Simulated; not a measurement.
# C2H5AlO: one molecule under many settings, part 2 of 2

Gaussian basis; the settings change from run to run. The steps go on from the part before.

### Step 8. wB97/aug-cc-pVTZ

Set apart from the defaults: multiplicity 3, atoms shaken by 0.03 Å.

File in.yaml:

```yaml
crystal:
  periodic: [false, false, false]
  atoms:
    - {symbol: O, position_ang: [-0.482597, 1.476308, -2.139439]}
    - {symbol: Al, position_ang: [-0.115857, 0.537766, -0.721351]}
    - {symbol: C, position_ang: [0.984063, -0.092947, 0.671052]}
    - {symbol: C, position_ang: [-0.504692, -0.729459, 0.680619]}
    - {symbol: H, position_ang: [-1.273624, 1.469102, -2.542947]}
    - {symbol: H, position_ang: [1.786644, -0.855398, 0.467317]}
    - {symbol: H, position_ang: [1.198067, 0.460964, 1.565496]}
    - {symbol: H, position_ang: [-0.517659, -1.789067, 0.519073]}
    - {symbol: H, position_ang: [-1.027448, -0.497018, 1.460634]}
basis:
  gaussian: {orbitals: aug-cc-pVTZ}
magnetization: {spin_polarized: true, initial_magnetization: 2}
hamiltonian: {xc: {name: wB97}}
output: {forces: true}
```

On the command line:

```bash
> dft run in.yaml --threads 2 --pin off --events-out ev --progress --plain --max-ram 4352MiB
```

The program printed (excerpt; [...] marks lines left out):

```text
Functional definition: wB97
  name "wB97"
  cite "Chai & Head-Gordon, J. Chem. Phys. 128, 084106 (2008) doi:10.1063/1.2834918"
  cite "Becke, J. Chem. Phys. 107, 8554 (1997) doi:10.1063/1.475007"
[...]
  # The coefficients of nought are those of the uniform gas.
[...]
      + integral(e_c_pw_opposite_spin*poly(b97_u_opposite, 1, cos1, cos2, cos3, cos4))
1285 factors; their error is unknown
689 factors; integrals over basis functions are off by at most 3.4e-5 eV
[...]
mean field -10796.04307280 eV, -396.7472651044 hartree, gradient 1.9e-6 eV, S^2 2.008155; 4 other end points of the search recorded, 0 dependent functions left out
[...]
reference -10796.04307713 eV, -396.7472652637 hartree; 20, 18 occupied and 283, 285 virtual orbitals, 1285 factors
Total energy: -10796.04307713 eV, -396.7472652637 hartree
Atom 0 at    -0.482597     1.476308    -2.139439 Å, force     4.803476    -0.541787     2.201983 eV/Å
Atom 1 at    -0.115857     0.537766    -0.721351 Å, force    -1.599658     3.964279    -3.581680 eV/Å
Atom 2 at     0.984063    -0.092947     0.671052 Å, force    -1.291468    -4.318898     1.921195 eV/Å
Atom 3 at    -0.504692    -0.729459     0.680619 Å, force     7.216108    -2.405402    -1.173617 eV/Å
Atom 4 at    -1.273624     1.469102    -2.542947 Å, force    -4.436594     0.018059    -2.335196 eV/Å
Atom 5 at     1.786644    -0.855398     0.467317 Å, force    -0.909438     0.782007    -0.317775 eV/Å
Atom 6 at     1.198067     0.460964     1.565496 Å, force    -0.065227     0.886975    -0.037697 eV/Å
Atom 7 at    -0.517659    -1.789067     0.519073 Å, force    -0.086309    -0.524516    -0.890125 eV/Å
Atom 8 at    -1.027448    -0.497018     1.460634 Å, force    -3.630890     2.139283     4.212913 eV/Å
Dipole moment:     0.070894    -0.643341     0.437417 e Å
```

It took 41 s on 2 threads of AMD EPYC 9R45, shared host; peak memory 1.6 GiB.

Largest force 7.696 eV/Å, dipole 3.75 D, ⟨S²⟩ 2.008.

### Step 9. wB97M-V/def2-SVPD

Set apart from the defaults: charge +1, multiplicity 2, a grid of angular degree 11, a point charge of 2.00 e beside it.

File in.yaml:

```yaml
crystal:
  periodic: [false, false, false]
  atoms:
    - {symbol: O, position_ang: [-0.446362, 1.463254, -2.087370]}
    - {symbol: Al, position_ang: [-0.117510, 0.519615, -0.728164]}
    - {symbol: C, position_ang: [1.005663, -0.111495, 0.649505]}
    - {symbol: C, position_ang: [-0.491950, -0.726277, 0.645547]}
    - {symbol: H, position_ang: [-1.289957, 1.472104, -2.536696]}
    - {symbol: H, position_ang: [1.785500, -0.854083, 0.486949]}
    - {symbol: H, position_ang: [1.237699, 0.471672, 1.539505]}
    - {symbol: H, position_ang: [-0.523985, -1.802259, 0.479122]}
    - {symbol: H, position_ang: [-1.070598, -0.478730, 1.534501]}
basis:
  gaussian: {orbitals: def2-SVPD, final_grid: {core_spheres: 5, valence_spheres: 4, degree: 11}, point_charges: [{charge: 2.00, position_ang: [6.254, -0.571, -0.669]}]}
total_charge: 1
magnetization: {spin_polarized: true, initial_magnetization: 1}
hamiltonian: {xc: {name: wB97M-V}}
output: {forces: true}
```

Same command.

The program printed:

```text
Functional definition: wB97M-V
  name "wB97M-V"
  cite "Mardirossian & Head-Gordon, J. Chem. Phys. 144, 214110 (2016) doi:10.1063/1.4952647"
  cite "Becke, J. Chem. Phys. 107, 8554 (1997) doi:10.1063/1.475007"
  cite "Vydrov & Van Voorhis, J. Chem. Phys. 133, 244103 (2010) doi:10.1063/1.3521275"
  # Of w^i u^j: cxij and so on, Table III.
  parameter omega = 0.3/bohr
  parameter cx = 0.15
  parameter cx01 = 1.007
  parameter cx10 = 0.259
  parameter css00 = 0.443
  parameter css04 = -1.437
  parameter css10 = -4.535
  parameter css20 = -3.390
  parameter css43 = 4.278
  parameter cos00 = 1.000
  parameter cos10 = 1.358
  parameter cos20 = 2.924
  parameter cos21 = -8.812
  parameter cos60 = -1.390
  parameter cos61 = 9.142
  parameter b = 6.0
  parameter c = 0.01
  gx(w, u) = 1 - cx + cx01*u + cx10*w
  gss(w, u) = css00 + css04*u^4 + css10*w + css20*w^2 + css43*w^4*u^3
  gos(w, u) = cos00 + cos10*w + (cos20 + cos21*u)*w^2 + (cos60 + cos61*u)*w^6
  exchange = spin_sum(e_x_unif_sr(omega)*gx(b97_w, b97_u_x)) + cx*exact_x_sr(omega) + exact_x_lr(omega)
  correlation = spin_sum(e_c_pw_mod_same_spin*gss(b97_w, b97_u_same))
      + integral(e_c_pw_mod_opposite_spin*gos(b97_w_opposite, b97_u_opposite)) + vv10(b, c)
1081 factors; their error is unknown
454 factors; integrals over basis functions are off by at most 9.6e-6 eV
mean field evaluation 1: about -10767.4160 eV, gradient 5.5e1 eV
mean field evaluation 2: about -10760.2549 eV, gradient 7.1e1 eV
mean field evaluation 4: about -10779.4001 eV, gradient 2.3e0 eV
mean field evaluation 8: about -10779.4267 eV, gradient 7.1e-2 eV
mean field evaluation 16: about -10779.4285 eV, gradient 1.0e-3 eV
mean field -10779.42848433 eV, -396.1366902402 hartree, gradient 7.2e-5 eV, S^2 0.754006; 0 other end points of the search recorded, 0 dependent functions left out
the calculation of the forces begins
reference -10779.42853863 eV, -396.1366922354 hartree; 19, 18 occupied and 108, 109 virtual orbitals, 1081 factors
Total energy: -10779.42853863 eV, -396.1366922354 hartree
Atom 0 at    -0.446362     1.463254    -2.087370 Å, force     0.611231    -0.844155     1.181268 eV/Å
Atom 1 at    -0.117510     0.519615    -0.728164 Å, force    -1.017290     2.618882    -3.214377 eV/Å
Atom 2 at     1.005663    -0.111495     0.649505 Å, force    -2.087681    -2.129705     1.546667 eV/Å
Atom 3 at    -0.491950    -0.726277     0.645547 Å, force     3.530892    -0.817836     2.676543 eV/Å
Atom 4 at    -1.289957     1.472104    -2.536696 Å, force    -0.513201     0.298661    -0.602042 eV/Å
Atom 5 at     1.785500    -0.854083     0.486949 Å, force     0.039030    -0.270655    -0.623211 eV/Å
Atom 6 at     1.237699     0.471672     1.539505 Å, force    -0.222763     0.760411     0.018305 eV/Å
Atom 7 at    -0.523985    -1.802259     0.479122 Å, force    -0.274057    -0.283856    -0.837178 eV/Å
Atom 8 at    -1.070598    -0.478730     1.534501 Å, force    -0.658023     0.698880    -0.072055 eV/Å
Dipole moment:    -0.524726    -0.337621     0.367215 e Å
```

Wall time 3.1 s (2 threads of AMD EPYC 9R45, shared host).

Largest force 4.506 eV/Å, ⟨S²⟩ 0.754.

### Step 10. wB97X/x2c-TZVPPall

This run has unrestricted orbitals.

in.yaml: that of step 9 with these lines changed.

```diff
@@ -13,6 +13,5 @@
 basis:
-  gaussian: {orbitals: def2-SVPD, final_grid: {core_spheres: 5, valence_spheres: 4, degree: 11}, point_charges: [{charge: 2.00, position_ang: [6.254, -0.571, -0.669]}]}
-total_charge: 1
-magnetization: {spin_polarized: true, initial_magnetization: 1}
-hamiltonian: {xc: {name: wB97M-V}}
+  gaussian: {orbitals: x2c-TZVPPall}
+magnetization: {spin_polarized: true, initial_magnetization: 0}
+hamiltonian: {xc: {name: wB97X}}
 output: {forces: true}
```

Same command.

The program printed (excerpt; [...] marks lines left out):

```text
Functional definition: wB97X
  name "wB97X"
  cite "Chai & Head-Gordon, J. Chem. Phys. 128, 084106 (2008) doi:10.1063/1.2834918"
  cite "Becke, J. Chem. Phys. 107, 8554 (1997) doi:10.1063/1.475007"
[...]
  # The coefficients of nought are those of the uniform gas.
[...]
      + exact_x_lr(omega)
[...]
      + integral(e_c_pw_opposite_spin*poly(b97_u_opposite, 1, cos1, cos2, cos3, cos4))
1073 factors; their error is unknown
273 factors; integrals over basis functions are off by at most 1.3e-5 eV
[...]
mean field -10814.27248176 eV, -397.4171835276 hartree, gradient 4.3e-5 eV, S^2 0.000000; 0 other end points of the search recorded, 0 dependent functions left out
[...]
reference -10814.27244622 eV, -397.4171822215 hartree; 19, 19 occupied and 186, 186 virtual orbitals, 1073 factors
Total energy: -10814.27244622 eV, -397.4171822215 hartree
Relativity: scalar
Atom 0 at    -0.446362     1.463254    -2.087370 Å, force    -0.186078    -0.047033    -0.037911 eV/Å
Atom 1 at    -0.117510     0.519615    -0.728164 Å, force     0.078694    -0.096136     0.165615 eV/Å
Atom 2 at     1.005663    -0.111495     0.649505 Å, force     0.045487     0.044670    -0.033893 eV/Å
Atom 3 at    -0.491950    -0.726277     0.645547 Å, force    -0.075052     0.003409    -0.046631 eV/Å
Atom 4 at    -1.289957     1.472104    -2.536696 Å, force     0.156125     0.032315     0.040640 eV/Å
Atom 5 at     1.785500    -0.854083     0.486949 Å, force    -0.062966     0.045940     0.013276 eV/Å
Atom 6 at     1.237699     0.471672     1.539505 Å, force    -0.024554    -0.044582    -0.060322 eV/Å
Atom 7 at    -0.523985    -1.802259     0.479122 Å, force     0.015720     0.076130     0.017177 eV/Å
Atom 8 at    -1.070598    -0.478730     1.534501 Å, force     0.052624    -0.014713    -0.057952 eV/Å
Dipole moment:    -0.283621     0.031886    -0.187616 e Å
```

Wall time 7.5 s (2 threads of AMD EPYC 9R45, shared host); peak memory 0.69 GiB.

Largest force 0.207 eV/Å, dipole 1.64 D, ⟨S²⟩ 0.000.

### Step 11. All runs side by side

| level | charge | multiplicity | geometry | functions | energy (eV) | time |
| --- | --- | --- | --- | --- | --- | --- |
| BHLYP/6-31++G** | -1 | 2 | relaxed | 110 | -10796.274 | 6 s |
| wB97/def2-mTZVP | 0 | 1 | shaken | 99 | -10793.916 | 3.1 s |
| revPBE/cc-pVTZ | 0 | 1 | relaxed | 194 | -10798.695 | 1.6 s |
| PBE0/pcseg-2 | 0 | 1 | relaxed | 194 | -10793.419 | 1.6 s |
| rPW86-PBE/6-31G* | 0 | 3 | shaken | 74 | -10810.988 | 3.6 s |
| B3LYP/def2-TZVP | 0 | 1 | relaxed, point charge | 160 | -10802.552 | 1.6 s |
| wB97/aug-cc-pVTZ | 0 | 3 | shaken | 303 | -10796.043 | 41 s |
| wB97M-V/def2-SVPD | 1 | 2 | relaxed, point charge | 127 | -10779.429 | 3.1 s |
| wB97X/x2c-TZVPPall | 0 | 1 | relaxed | 205 | -10814.272 | 7.5 s |

### Step 12. What came out

This closing draws on all 2 parts.

| quantity | value |
| --- | --- |
| runs | 9 |
| quickest | revPBE/cc-pVTZ, 1.6 s |
| slowest | wB97/aug-cc-pVTZ, 41 s |
| spread of total energies, same state and geometry | 20.9 eV |
| dipole, same state and geometry | 1.57 to 1.64 D |

**Reading.** Run time spans a factor of 26, from revPBE/cc-pVTZ to wB97/aug-cc-pVTZ. The jobs differ in tasks and options as well as level. Total energies at one charge and spin differ by 21 eV between levels, so only differences within one level mean anything. Some of these runs are scalar-relativistic and others not, which shifts the totals of all-electron atoms past neon by eV; core potentials, where a basis has them, take the core out of the total altogether. At the PBE0-D4/def2-TZVP geometry and in the same state, runs without warnings or point charges leave forces up to 0.21 eV/Å (wB97X/x2c-TZVPPall), against 25.5 eV/Å where the atoms were moved.
